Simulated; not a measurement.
# LiO8: one candidate structure, part 3 of 3

Aim: relax LiO8 from this start, structure listed in a database for this formula (C2, No. 5), and see where it ends.

DFT PBE, scalar-relativistic, plane waves, PAW.

## 6. Results

This closing draws on all 3 parts. Changes of volume or cell count from the first structure of part 1.

Formation energies count from the elements, computed with the same settings in runs not shown here.

```
                          quantity                                                                       value
               cell (conventional)  a = 7.964 Å, b = 6.291 Å, c = 5.030 Å, α = 90.00°, β = 126.59°, γ = 90.00°
                       space group                                                                  C2 (No. 5)
                            volume                                                               11.24 Å³/atom
                   gap on the mesh                                                                none (metal)
formation energy from the elements                                                              -0.280 eV/atom
```

In words: The space group stayed C2, and from the first guess the volume went from 11.16 to 11.24 Å³/atom. With -0.28 eV/atom it lies under the elements, which doesn't yet make it stable against other compounds of them. With holes in the anion's p shell and no spin polarisation, a magnetic state may well lie lower, so these values are doubtful.

Cost: 4 timed runs behind this (inputs of 9 atoms) took 7.7 s to 17 min of wall time each, on one thread of Arm Neoverse V1. Of these: PBE single point, 7.7 s; PBE cell relaxation (2 runs), 1.7 to 17 min each. Launch command: `dft run input.yaml --threads 1 --pin off --max-ram 2560MiB --backend cpu --events-out ev --progress --plain --runs-dir out`. Each time covers all that its run computed. The hosts were shared with other jobs. The program was a development build.
